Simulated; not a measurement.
# LiAl5B: a trial structure relaxed, part 2 of 2

The task: take a trial cell of LiAl5B to zero force and stress.

DFT PBE, scalar-relativistic, plane waves, PAW. The steps go on from the part before.

## (4) Final relaxation

The end of the coarse run is made exact in the group found at a tolerance of 0.06 Å and reduced to its primitive cell.

The input, input.yaml:

```yaml
crystal:
  lattice:
    - [3.9074531527, 0.0, 0.0]
    - [0.0, 3.9074531527, 0.0]
    - [0.0, 0.0, 6.8520924629]
  atoms:
    - { symbol: Li, position: [0.0, 0.0, 0.0] }
    - { symbol: Al, position: [0.0, 0.5, 0.3013799772] }
    - { symbol: Al, position: [0.0, 0.5, 0.6986200228] }
    - { symbol: Al, position: [0.5, 0.0, 0.3013799772] }
    - { symbol: Al, position: [0.5, 0.0, 0.6986200228] }
    - { symbol: Al, position: [0.5, 0.5, 0.0] }
    - { symbol: B, position: [0.0, 0.0, 0.5] }
basis:
  ecutwfc: 420
kpoints:
  mp_grid: { grid: [10, 10, 6] }
hamiltonian:
  xc: pbe
scf:
  occupations: { method: gaussian, width: 0.1 }
output:
  forces: true
  stress: true
  eigenvalues: true
relax:
  adjacent_minimum: "off"
  f_tol: 0.01
  max_steps: 80
  cell: { stress_tol: 0.05 }
```

The run is started by

```sh
dft run input.yaml --threads 1 --pin off --max-ram 2048MiB --backend cpu --events-out ev --progress --plain --runs-dir out
```

The program printed:

```text
Warning: RAYON_NUM_THREADS=1 ignored (pool sized by the plan → 1); use --threads N
Engine: dft, aarch64-unknown-linux-gnu
Pseudopotentials: kind: paw
Pseudopotential: Li, paw, valence charge 3, recommended cutoff 420 eV (normal), Li.paw
Pseudopotential: Al, paw, valence charge 3, recommended cutoff 420 eV (normal), Al.paw
Pseudopotential: B, paw, valence charge 3, recommended cutoff 420 eV (normal), B.paw
Functional definition: PBE
  parameter kappa = 0.804
  parameter beta = 0.06672455060314922
  exchange = pbe_x(kappa = kappa, mu = beta*pi^2/3)
  correlation = pbe_c(beta = beta)
Crystal: 7 atoms, lattice volume = 104.619 Å³
Basis set: ecut = 420 eV, 2087 PW (Γ), exchange–correlation on 54×54×96 points (8 copies of the dense FFT grid, shifted against one another)
Bands: 18, of which v1, the nominal top of the filled ones, is band 11 counted from 1 (10 counted from 0)
Symmetry: 16 space group operations
Space group: P4/mmm (ITA 123), of the structure as read, at distance tolerance 4.7e-5 Å
k-points: 84 of 600
Non-local potential: Li, projectors of the file, l = 0: 3, l = 1: 2, l = 2: 1
Non-local potential: Al, projectors of the file, l = 0: 2, l = 1: 2, l = 2: 1
Non-local potential: B, projectors of the file, l = 0: 2, l = 1: 2, l = 2: 1
PAW form: soft (Blöchl's): semilocal exchange-correlation on the pseudo side does not see the compensation charge
PAW one-centre angular grid: Li, 110 points (default); XC on 64 Gauss nodes
PAW one-centre angular grid: Al, 110 points (default); XC on 64 Gauss nodes
PAW one-centre angular grid: B, 110 points (default); XC on 64 Gauss nodes
Initial density: superposition of atomic densities (neutral atoms: chi_scale 0, normalization atom), corrected by the library's trained network
Initial wavefunctions: pseudopotential atomic-orbital guess
Functional: x = pbe(κ = 0.804, μ = 0.2195149727645171), c = pbe(β = 0.06672455060314922)
SCF iter   1: F=—  HF=-3047.187484 eV  |F-HF|=—  |Δ(HF+E_count)|=         —  Δρ=3.21e-3  dr2=8.89e-2  ethr=1.77e-3  ⟨swp⟩=6.7  Hψ=9610  notcnv=0  defer=3
preconditioner: auto → Kerker (q_TF=auto, 2.088 Å⁻¹)  [metal: Δε(μ)=0.023 eV  Ē_g=7.276 eV  σ=0.100 eV  W_gap=0.13  n_scr=16 (ndim 8)  ℏωp=15.8 eV  f_vac=0.000  D(μ)=2.05/eV (n_scr^D=16)]
SCF iter   2: F=—  HF=-3047.176815 eV  |F-HF|=—  |Δ(HF+E_count)|=   1.07e-2  Δρ=1.67e-3  dr2=2.63e-2  ethr=4.23e-4  ⟨swp⟩=1.0  Hψ=2184  notcnv=0  defer=5
SCF iter   3: F=—  HF=-3047.172445 eV  |F-HF|=—  |Δ(HF+E_count)|=   4.37e-3  Δρ=3.39e-4  dr2=4.07e-4  ethr=1.25e-4  ⟨swp⟩=2.0  Hψ=1582  notcnv=0  defer=5
SCF iter   4: F=—  HF=-3047.172379 eV  |F-HF|=—  |Δ(HF+E_count)|=   6.60e-5  Δρ=1.37e-4  dr2=2.97e-5  ethr=1.94e-6  ⟨swp⟩=2.2  Hψ=1772  notcnv=0  defer=5
SCF iter   5: F=—  HF=-3047.172269 eV  |F-HF|=—  |Δ(HF+E_count)|=   1.10e-4  Δρ=2.62e-5  dr2=1.38e-6  ethr=1.42e-7  ⟨swp⟩=2.0  Hψ=2254  notcnv=0  defer=5
SCF iter   6: F=-3047.172269 eV  HF=-3047.172269 eV  |F-HF|=3.07e-9  |Δ(HF+E_count)|=   1.77e-7  Δρ=4.36e-6  dr2=2.51e-8  ethr=4.76e-10  ⟨swp⟩=8.7  Hψ=7689  notcnv=0
SCF 1 converged in 6 iterations: F = -3047.172269 eV  dr2 = 2.51e-8
relax step   1: F+E_penalty+E_count = -3047.17226871 eV  Δ(F+E_penalty+E_count) = +0.000e0 eV  max|allowed force component| = 3.977e-1 eV/Å  Δτ_max = 0.0000 Å  P = -0.011 GPa  Ω = 104.619 Å³  (6 SCF iters, dr2 threshold 1.00e-7 eV, accepted)
Crystal: 7 atoms, lattice volume = 103.401 Å³
Basis set: ecut = 420 eV, 2039 PW (Γ), exchange–correlation on 54×54×96 points (8 copies of the dense FFT grid, shifted against one another)
Initial density: handed on by an earlier stage of this run
Initial wavefunctions: those handed on with the density
iter 1 solved again at ethr=2.31e-4 eV; its pass at ethr=3.10e-3 eV (dr2=4.85e-2 eV) is discarded
SCF iter   1: F=—  HF=-3047.228581 eV  |F-HF|=—  |Δ(HF+E_count)|=         —  Δρ=2.72e-3  dr2=4.87e-2  ethr=2.31e-4  ⟨swp⟩=1.0  Hψ=10589  notcnv=0
preconditioner: auto → Kerker (q_TF=auto, 2.092 Å⁻¹)  [metal: Δε(μ)=0.009 eV  Ē_g=7.325 eV  σ=0.100 eV  W_gap=0.05  n_scr=16 (ndim 8)  ℏωp=15.9 eV  f_vac=0.000  D(μ)=2.27/eV (n_scr^D=16)]
SCF iter   2: F=—  HF=-3047.222546 eV  |F-HF|=—  |Δ(HF+E_count)|=   6.03e-3  Δρ=1.55e-3  dr2=1.57e-2  ethr=2.31e-4  ⟨swp⟩=1.0  Hψ=1512  notcnv=0
SCF iter   3: F=—  HF=-3047.219624 eV  |F-HF|=—  |Δ(HF+E_count)|=   2.92e-3  Δρ=2.47e-4  dr2=2.70e-4  ethr=7.47e-5  ⟨swp⟩=1.8  Hψ=1695  notcnv=0
SCF iter   4: F=—  HF=-3047.219585 eV  |F-HF|=—  |Δ(HF+E_count)|=   3.89e-5  Δρ=9.10e-5  dr2=1.32e-5  ethr=1.28e-6  ⟨swp⟩=2.3  Hψ=2029  notcnv=0
SCF iter   5: F=—  HF=-3047.219584 eV  |F-HF|=—  |Δ(HF+E_count)|=   9.31e-7  Δρ=2.14e-5  dr2=8.11e-7  ethr=6.29e-8  ⟨swp⟩=2.1  Hψ=2335  notcnv=0
SCF iter   6: F=-3047.219584 eV  HF=-3047.219584 eV  |F-HF|=5.06e-9  |Δ(HF+E_count)|=   3.27e-8  Δρ=3.40e-6  dr2=1.83e-8  ethr=3.33e-9  ⟨swp⟩=5.5  Hψ=6300  notcnv=0
SCF 2 converged in 6 iterations: F = -3047.219584 eV  dr2 = 1.83e-8
relax step   2: F+E_penalty+E_count = -3047.21958378 eV  Δ(F+E_penalty+E_count) = -4.732e-2 eV  max|allowed force component| = 6.520e-2 eV/Å  Δτ_max = 0.0445 Å  P = +0.608 GPa  Ω = 103.401 Å³  energy of the carried Pulay correction = +5.585e-4 eV  (6 SCF iters, dr2 threshold 7.00e-7 eV, accepted)
Crystal: 7 atoms, lattice volume = 104.132 Å³
Basis set: ecut = 420 eV, 2063 PW (Γ), exchange–correlation on 54×54×96 points (8 copies of the dense FFT grid, shifted against one another)
iter 1 solved again at ethr=1.84e-5 eV; its pass at ethr=3.10e-3 eV (dr2=3.86e-3 eV) is discarded
SCF iter   1: F=—  HF=-3047.223952 eV  |F-HF|=—  |Δ(HF+E_count)|=         —  Δρ=7.63e-4  dr2=3.97e-3  ethr=1.84e-5  ⟨swp⟩=1.1  Hψ=9014  notcnv=0
preconditioner: auto → Kerker (q_TF=auto, 2.089 Å⁻¹)  [metal: Δε(μ)=0.005 eV  Ē_g=7.294 eV  σ=0.100 eV  W_gap=0.03  n_scr=16 (ndim 8)  ℏωp=15.9 eV  f_vac=0.000  D(μ)=2.54/eV (n_scr^D=16)]
SCF iter   2: F=—  HF=-3047.223444 eV  |F-HF|=—  |Δ(HF+E_count)|=   5.07e-4  Δρ=4.32e-4  dr2=1.27e-3  ethr=1.84e-5  ⟨swp⟩=1.0  Hψ=1512  notcnv=0
SCF iter   3: F=—  HF=-3047.223211 eV  |F-HF|=—  |Δ(HF+E_count)|=   2.33e-4  Δρ=5.88e-5  dr2=1.20e-5  ethr=6.05e-6  ⟨swp⟩=1.8  Hψ=1681  notcnv=0
SCF iter   4: F=—  HF=-3047.223173 eV  |F-HF|=—  |Δ(HF+E_count)|=   3.76e-5  Δρ=2.14e-5  dr2=7.94e-7  ethr=3.33e-9  ⟨swp⟩=6.9  Hψ=7603  notcnv=0
SCF iter   5: F=-3047.223173 eV  HF=-3047.223173 eV  |F-HF|=1.75e-8  |Δ(HF+E_count)|=   7.06e-8  Δρ=6.10e-6  dr2=7.40e-8  ethr=3.33e-9  ⟨swp⟩=3.5  Hψ=3716  notcnv=0
SCF 3 converged in 5 iterations: F = -3047.223173 eV  dr2 = 7.40e-8
relax step   3: F+E_penalty+E_count = -3047.22317328 eV  Δ(F+E_penalty+E_count) = -3.590e-3 eV  max|allowed force component| = 7.538e-3 eV/Å  Δτ_max = 0.0086 Å  P = +0.082 GPa  Ω = 104.132 Å³  energy of the carried Pulay correction = +2.224e-4 eV  (5 SCF iters, dr2 threshold 7.00e-7 eV, accepted)
Crystal: 7 atoms, lattice volume = 104.289 Å³
iter 1 solved again at ethr=2.48e-6 eV; its pass at ethr=3.10e-3 eV (dr2=5.20e-4 eV) is discarded
SCF iter   1: F=—  HF=-3047.223715 eV  |F-HF|=—  |Δ(HF+E_count)|=         —  Δρ=3.16e-4  dr2=5.36e-4  ethr=2.48e-6  ⟨swp⟩=1.2  Hψ=8692  notcnv=0
preconditioner: auto → Kerker (q_TF=auto, 2.089 Å⁻¹)  [metal: Δε(μ)=0.014 eV  Ē_g=7.285 eV  σ=0.100 eV  W_gap=0.08  n_scr=16 (ndim 8)  ℏωp=15.8 eV  f_vac=0.000  D(μ)=2.61/eV (n_scr^D=16)]
SCF iter   2: F=—  HF=-3047.223648 eV  |F-HF|=—  |Δ(HF+E_count)|=   6.66e-5  Δρ=1.70e-4  dr2=1.49e-4  ethr=2.48e-6  ⟨swp⟩=1.0  Hψ=1512  notcnv=0
SCF iter   3: F=—  HF=-3047.223577 eV  |F-HF|=—  |Δ(HF+E_count)|=   7.12e-5  Δρ=2.35e-5  dr2=1.75e-6  ethr=7.07e-7  ⟨swp⟩=1.7  Hψ=1668  notcnv=0
SCF iter   4: F=-3047.223577 eV  HF=-3047.223577 eV  |F-HF|=1.94e-8  |Δ(HF+E_count)|=   1.65e-7  Δρ=6.61e-6  dr2=6.99e-8  ethr=1.10e-9  ⟨swp⟩=5.5  Hψ=6592  notcnv=0
SCF 4 converged in 4 iterations: F = -3047.223577 eV  dr2 = 6.99e-8
relax step   4: F+E_penalty+E_count = -3047.22357666 eV  Δ(F+E_penalty+E_count) = -4.034e-4 eV  max|allowed force component| = 2.132e-3 eV/Å  Δτ_max = 0.0022 Å  P = -0.013 GPa  Ω = 104.289 Å³  energy of the carried Pulay correction = +1.509e-4 eV  (4 SCF iters, dr2 threshold 2.31e-7 eV, accepted)
Crystal: 7 atoms, lattice volume = 104.281 Å³
iter 1 solved again at ethr=4.53e-7 eV; its pass at ethr=3.10e-3 eV (dr2=9.52e-5 eV) is discarded
SCF iter   1: F=—  HF=-3047.223698 eV  |F-HF|=—  |Δ(HF+E_count)|=         —  Δρ=1.49e-4  dr2=9.78e-5  ethr=4.53e-7  ⟨swp⟩=1.3  Hψ=8782  notcnv=0
preconditioner: auto → Kerker (q_TF=auto, 2.089 Å⁻¹)  [metal: Δε(μ)=0.005 eV  Ē_g=7.285 eV  σ=0.100 eV  W_gap=0.03  n_scr=16 (ndim 8)  ℏωp=15.9 eV  f_vac=0.000  D(μ)=2.60/eV (n_scr^D=16)]
SCF iter   2: F=—  HF=-3047.223636 eV  |F-HF|=—  |Δ(HF+E_count)|=   6.17e-5  Δρ=7.29e-5  dr2=2.27e-5  ethr=4.53e-7  ⟨swp⟩=1.0  Hψ=1512  notcnv=0
SCF iter   3: F=—  HF=-3047.223633 eV  |F-HF|=—  |Δ(HF+E_count)|=   3.41e-6  Δρ=1.39e-5  dr2=4.45e-7  ethr=1.08e-7  ⟨swp⟩=1.6  Hψ=1658  notcnv=0
SCF iter   4: F=—  HF=-3047.223631 eV  |F-HF|=—  |Δ(HF+E_count)|=   1.56e-6  Δρ=2.84e-6  dr2=1.10e-8  ethr=2.12e-9  ⟨swp⟩=2.0  Hψ=1825  notcnv=0
SCF iter   5: F=-3047.223631 eV  HF=-3047.223631 eV  |F-HF|=1.18e-10  |Δ(HF+E_count)|=  4.80e-10  Δρ=5.63e-7  dr2=5.27e-10  ethr=3.99e-11  ⟨swp⟩=4.0  Hψ=4098  notcnv=0
SCF 5 converged in 5 iterations: F = -3047.223631 eV  dr2 = 5.27e-10
relax step   5: F+E_penalty+E_count = -3047.22363133 eV  Δ(F+E_penalty+E_count) = -5.468e-5 eV  max|allowed force component| = 5.352e-4 eV/Å  Δτ_max = 0.0010 Å  P = +0.005 GPa  Ω = 104.281 Å³  energy of the carried Pulay correction = +1.543e-4 eV  (5 SCF iters, dr2 threshold 8.37e-9 eV, accepted)
Initial wavefunctions: pseudopotential atomic-orbital guess (no wavefunctions were taken with the density)
iter 1 solved again at ethr=2.37e-7 eV; its pass at ethr=3.10e-3 eV (dr2=4.97e-5 eV) is discarded
SCF iter   1: F=—  HF=-3047.223727 eV  |F-HF|=—  |Δ(HF+E_count)|=         —  Δρ=3.43e-5  dr2=8.80e-8  ethr=2.37e-7  ⟨swp⟩=2.6  Hψ=12956  notcnv=0
preconditioner: auto → Kerker (q_TF=auto, 2.089 Å⁻¹)  [metal: Δε(μ)=0.004 eV  Ē_g=7.285 eV  σ=0.100 eV  W_gap=0.02  n_scr=16 (ndim 8)  ℏωp=15.9 eV  f_vac=0.000  D(μ)=2.60/eV (n_scr^D=16)]
SCF iter   2: F=—  HF=-3047.223680 eV  |F-HF|=—  |Δ(HF+E_count)|=   4.70e-5  Δρ=1.79e-5  dr2=2.47e-8  ethr=4.19e-10  ⟨swp⟩=2.0  Hψ=2421  notcnv=0
SCF iter   3: F=—  HF=-3047.223681 eV  |F-HF|=—  |Δ(HF+E_count)|=   7.11e-7  Δρ=1.84e-6  dr2=7.70e-10  ethr=1.17e-10  ⟨swp⟩=2.0  Hψ=2318  notcnv=0
SCF iter   4: F=—  HF=-3047.223681 eV  |F-HF|=—  |Δ(HF+E_count)|=   5.09e-9  Δρ=3.94e-7  dr2=1.12e-10  ethr=3.67e-12  ⟨swp⟩=2.1  Hψ=2324  notcnv=0
SCF iter   5: F=-3047.223681 eV  HF=-3047.223681 eV  |F-HF|=4.55e-13  |Δ(HF+E_count)|=  9.00e-11  Δρ=1.37e-7  dr2=2.02e-11  ethr=1.00e-12  ⟨swp⟩=3.9  Hψ=4333  notcnv=0
SCF 6 converged in 5 iterations: F = -3047.223681 eV  dr2 = 2.02e-11
relax step   6: F+E_penalty+E_count = -3047.22368065 eV  Δ(F+E_penalty+E_count) = -4.932e-5 eV  max|allowed force component| = 4.824e-4 eV/Å  Δτ_max = 0.0000 Å  P = +0.006 GPa  Ω = 104.281 Å³  stress off target by 3.18e-2 GPa  SCF on the basis re-selected at this cell (its energy is not comparable with the rows above)  (5 SCF iters)
basis re-selected at this cell: Δ(F+E_penalty+E_count) = -4.932e-5 eV, ΔP = +0.001 GPa vs the last step (what re-selecting the basis moved, of the pressure what is left beyond the Pulay correction that the steps carried, after the strain that the cell walked since its last selection, with what the two solves' SCF thresholds leave and, on support functions, any second-order correction that the steps lacked; it is no measure of the basis error at this ecutwfc). This SCF's stress stands 3.18e-2 GPa from its target on what of the cell is left free (relax.cell.stress_tol is 5.00e-2 GPa) and its largest allowed force component is 4.82e-4 eV/Å (relax.f_tol is 1.00e-2 eV/Å): within both
SCF converged after 5 iterations
Free energy (F): -3047.223681 eV
Harris-Foulkes:  -3047.223681 eV  (|F-HF|=4.55e-13)
Internal energy: -3047.210681 eV  (E = F + TS)
E sigma→0 (E₀):  -3047.217181 eV
Entropy (-TS):   -0.012999 eV (-1.857 meV/atom)
Fermi energy:    7.276496 eV
--- Per-component energies (eV) ---
  E_band       = -25.841712
  E_kinetic    = 180.960337
  E_local      = -110.665297  (includes V_loc(G=0)·N_el)
  E_nonlocal   = 30.993406
  E_hartree    = 50.937153
  E_xc         = -240.292077
  E_vxc        = -195.178715  (∫ρ·V_xc dr)
  E_paw        = -2436.506703  (= ΣΔE_a)
  E_vpaw       = -33.825760  (= ΣTr[D̂ρ^β])
  E_aug_tail   = 0.000001  (compensation charges beyond the density's cutoff)
  E_ewald      = -522.637501
  E_smearing   = -0.012999  (= −TS)
  E_closure    = 0.000000  (closes the sum)
  Σ components = -3047.223681   (vs F -3047.223681, Δ=0.00e0)
--- Forces (eV/Å), atoms counted from 1 ---
  atom   1  Li     0.00000000     0.00000000     0.00000000
  atom   2  Al     0.00000000     0.00000000    -0.00048244
  atom   3  Al     0.00000000     0.00000000     0.00048244
  atom   4  Al     0.00000000     0.00000000    -0.00048244
  atom   5  Al     0.00000000     0.00000000     0.00048244
  atom   6  Al     0.00000000     0.00000000     0.00000000
  atom   7  B     -0.00000000     0.00000000     0.00000000
  max |Σ_I F_I| component: 4.16e-17 eV/Å
--- Stress (GPa, compression-positive) ---
       -0.007393       0.000000       0.000000
        0.000000      -0.007393       0.000000
        0.000000       0.000000       0.031768
  P = ⅓ Tr σ = 0.0057 GPa (0.057 kbar)
--- Band table (eV; the first three rows and the last of 84) ---
  k-point 0: bands = ["-38.7094", "-4.0700", "-1.1417", "-0.3175", "4.2420", "4.2420", "5.7843", "6.6017", "6.6898", "7.6648", "7.6648", "7.7102", "7.7102", "8.5029", "9.0410", "9.5280", "10.4446", "12.2307"]
  k-point 1: bands = ["-38.7094", "-4.0296", "-1.5774", "0.2882", "4.2741", "4.2741", "5.0479", "6.6638", "6.8939", "6.9769", "6.9769", "8.5633", "8.5633", "8.5780", "8.6890", "9.9569", "10.9071", "12.4678"]
  k-point 2: bands = ["-38.7094", "-3.9362", "-2.0621", "1.2991", "3.8212", "4.3458", "4.3458", "6.4897", "6.4897", "6.8238", "7.0229", "8.1741", "8.5521", "9.5384", "9.5384", "11.0019", "11.7069", "12.2010"]
  k-point 83: bands = ["-38.7085", "-0.8349", "0.8677", "0.8677", "1.8788", "2.3187", "2.3187", "2.5205", "2.6781", "6.8640", "6.8640", "7.2559", "8.1753", "8.1753", "8.3576", "8.4871", "8.7408", "15.3679"]
--- Relaxed structure (5 steps of the walk, 5 accepted, 1 SCFs on fresh bases) ---
  F+E_penalty+E_count = -3047.22368065 eV   max|allowed force component| = 4.824e-4 eV/Å   (the final SCF, on the basis selected at the relaxed cell)
  cell:  # Å, volume = 104.2811 Å³
    - [3.861995692550953, -5.889286781390357e-34, 0.0]
    - [-5.889286781390357e-34, 3.861995692550953, 0.0]
    - [0.0, 0.0, 6.9916864955371105]
  atoms:
    - { symbol: Li, position: [4.620808624705879e-35, -3.2180631493487375e-36, 2.531669683924001e-19] }
    - { symbol: Al, position: [-2.4644312665098034e-35, 0.5000000000000001, 0.296605727074644] }
    - { symbol: Al, position: [-2.4644312665098034e-35, 0.5000000000000001, 0.703394272925356] }
    - { symbol: Al, position: [0.5000000000000001, 4.483284558494391e-36, 0.296605727074644] }
    - { symbol: Al, position: [0.5000000000000001, 2.943015016925763e-36, 0.703394272925356] }
    - { symbol: Al, position: [0.5000000000000001, 0.5000000000000001, 2.531669683924001e-19] }
    - { symbol: B, position: [-2.3104043123529397e-36, 2.1728802461414554e-36, 0.5000000000000001] }
```

Run time: 49 s. Hardware: 1 thread of Arm Neoverse V2, shared host; peak memory 0.43 GiB.

Relaxation path:

```csv
step,energy from step 1 (eV/cell),largest force component (eV/Å),pressure (GPa),volume (Å³)
1,0.0000,0.3977,-0.01,104.62
2,-0.0473,0.0652,0.61,103.40
3,-0.0509,0.0075,0.08,104.13
4,-0.0513,0.0021,-0.01,104.29
5,-0.0514,0.0005,0.00,104.28
6,-0.0514,0.0005,0.01,104.28
```

Step 1 is the start. Step 6 repeats the geometry before it on a plane-wave basis chosen anew for that cell, so its energy need not be comparable with the rows above.

|  | before | after | change |
| --- | --- | --- | --- |
| a (Å) | 3.907 | 3.862 | -1.2 % |
| b (Å) | 3.907 | 3.862 | -1.2 % |
| c (Å) | 6.852 | 6.992 | +2.0 % |
| volume (Å³/atom) | 14.95 | 14.90 | -0.3 % |
| shortest distance (Å) | 2.381 | 2.398 | +0.7 % |
| space group (0.01 Å) | P4/mmm | P4/mmm | same |

Forces and stress were held to the start's 16 operations: a distortion of lower symmetry was not tested.

## (5) Changed: xc revpbe, ecutwfc left out

The input, input.yaml:

```yaml
crystal:
  lattice:
    - [3.8619956926, 0.0, 0.0]
    - [0.0, 3.8619956926, 0.0]
    - [0.0, 0.0, 6.9916864955]
  atoms:
    - { symbol: Li, position: [0.0, 0.0, 0.0] }
    - { symbol: Al, position: [0.0, 0.5, 0.2966057271] }
    - { symbol: Al, position: [0.0, 0.5, 0.7033942729] }
    - { symbol: Al, position: [0.5, 0.0, 0.2966057271] }
    - { symbol: Al, position: [0.5, 0.0, 0.7033942729] }
    - { symbol: Al, position: [0.5, 0.5, 0.0] }
    - { symbol: B, position: [0.0, 0.0, 0.5] }
kpoints:
  mp_grid: { grid: [10, 10, 6] }
hamiltonian:
  xc: revpbe
scf:
  occupations: { method: gaussian, width: 0.1 }
output:
  forces: true
  eigenvalues: true
  stress: true
```

The run is started by

```sh
dft run input.yaml --threads 1 --pin off --max-ram 2048MiB --backend cpu --events-out ev --progress --plain --runs-dir out
```

The program printed, shortened:

```text
Warning: RAYON_NUM_THREADS=1 ignored (pool sized by the plan → 1); use --threads N
[...]
[... 4 set-up lines as earlier in the session ...]
Functional definition: revPBE
[...]
Crystal: 7 atoms, lattice volume = 104.281 Å³
Basis set: ecut = 420 eV, 2063 PW (Γ), exchange–correlation on 54×54×96 points (8 copies of the dense FFT grid, shifted against one another)
Bands: 18, of which v1, the nominal top of the filled ones, is band 11 counted from 1 (10 counted from 0)
[... 2 set-up lines as earlier in the session ...]
k-points: 84 of 600
[...]
Free energy (F): -3059.155537 eV
[...]
E sigma→0 (E₀):  -3059.149084 eV
Entropy (-TS):   -0.012907 eV (-1.844 meV/atom)
Fermi energy:    7.359611 eV
[...]
--- Forces (eV/Å), atoms counted from 1 ---
  atom   1  Li    -0.00000000    -0.00000000     0.00000000
  atom   2  Al     0.00000000     0.00000000    -0.00729716
  atom   3  Al     0.00000000     0.00000000     0.00729716
  atom   4  Al     0.00000000     0.00000000    -0.00729716
  atom   5  Al     0.00000000     0.00000000     0.00729716
  atom   6  Al     0.00000000     0.00000000     0.00000000
  atom   7  B     -0.00000000     0.00000000     0.00000000
[...]
--- Stress (GPa, compression-positive) ---
        1.378300       0.000000       0.000000
        0.000000       1.378300       0.000000
        0.000000       0.000000       1.281103
  P = ⅓ Tr σ = 1.3459 GPa (13.459 kbar)
--- Band table (eV; the first three rows and the last of 84) ---
  k-point 0: bands = ["-38.7414", "-4.0095", "-1.0624", "-0.2549", "4.3099", "4.3099", "5.8552", "6.7154", "6.7480", "7.7451", "7.7451", "7.7843", "7.7843", "8.5936", "9.1089", "9.6074", "10.5982", "12.3139"]
[...]
```

Wall time 6.9 s (1 thread of Arm Neoverse V2, shared host); peak memory 0.41 GiB.

| run | ending | energy change | pressure (GPa) | gap (eV) | force (eV/Å) | cycles | time |
| --- | --- | --- | --- | --- | --- | --- | --- |
| step 4 | converged | - | 0.0 | 0.00 | 0.00 | - | 49 s |
| variant | converged | not comparable | 1.3 | 0.00 | 0.01 | 6 | 6.9 s |

Total energies don't compare across a change of functional; the pressure goes from 0.0 to 1.3 GPa. At this fixed cell a higher pressure means that this functional prefers a larger volume than the reference.

## (6) Results

This closing draws on all 2 parts. Changes of volume or cell count from the first structure of part 1.

| quantity | value |
| --- | --- |
| symmetry at the end (tolerance 0.05 Å) | space group P4/mmm (No. 123) |
| conventional cell | a = 3.862 Å, b = 3.862 Å, c = 6.992 Å, α = 90.00°, β = 90.00°, γ = 90.00° |
| volume | 14.90 Å³/atom |
| energy over the elements | +0.13 eV/atom |
| gap on the mesh | none (metal) |

In words: The space group P4/mmm (No. 123) is kept, and the volume per atom grows by 18.0 % from the first guess. The formation energy is positive, so the separate elements lie lower. No finished test with a distortion of lower symmetry is shown, so the end may be a saddle point.
